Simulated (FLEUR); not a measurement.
**ScF3 under changes of volume**

One of the cells (16.150 Å³/atom); the others are scaled copies at fixed shape and fractional positions:

```xyz
4
Lattice="4.0125 0.0000 0.0000 0.0000 4.0125 0.0000 0.0000 0.0000 4.0125" Properties=species:S:1:pos:R:3 pbc="T T T"
Sc    0.0000    0.0000    0.0000
F     0.0000    0.0000    2.0062
F     0.0000    2.0062    0.0000
F     2.0062    0.0000    0.0000
```

| Quantity | Value |
| --- | --- |
| Program | FLEUR MaX-R8.1 (later development tree) |
| Functional | LDA exchange alone (X-alpha) |
| Potentials or basis | all-electron |
| Basis | FLAPW |
| Kmax | 4.73 1/bohr |
| k mesh | 7 × 7 × 7 |
| Occupations | fermi-dirac, width 0.05 eV |
| Spin | no spin polarisation |

```csv
volume (Å³/atom),energy over the lowest point (meV/atom),gap on the mesh (eV)
15.181,25.61,6.57
15.504,12.27,6.46
16.150,0.00,6.26
16.796,?,?
17.119,10.88,5.97
```

**Question.** What does the run at 16.796 Å³/atom give?

**Answer.** Energy over the lowest point 3.61 meV/atom; gap on the mesh 6.07 eV.

Worked out: A Birch-Murnaghan fit of order 2 (a polynomial in V^(-2/3)) to the other rows has its minimum at 16.30 Å³/atom with B0 = V·E''(V) = 96 GPa. It gives 3.83 meV/atom at 16.796 Å³/atom, against the run's 3.61. A straight line through the other rows of the gap, of slope -4.98 eV per unit of ln V, gives 6.06 eV, against the run's 6.07.

Energies are extrapolated to zero smearing.

Caveats: the plane-wave cutoff is short for the semicore states, which can make moduli rough; an odd mesh through Γ misses points on the zone boundary, where band edges often lie.

Time and hardware: 5 timed runs behind this (Xalpha equation of state; inputs of 4 atoms) took 26 to 35 s of wall time each (median 33 s), on one thread of AMD EPYC 9R45 (Zen 5). Launch command: `inpgen -f crystal.txt -profile fastHighL; fleur_MPI`. The hosts were shared with other jobs.
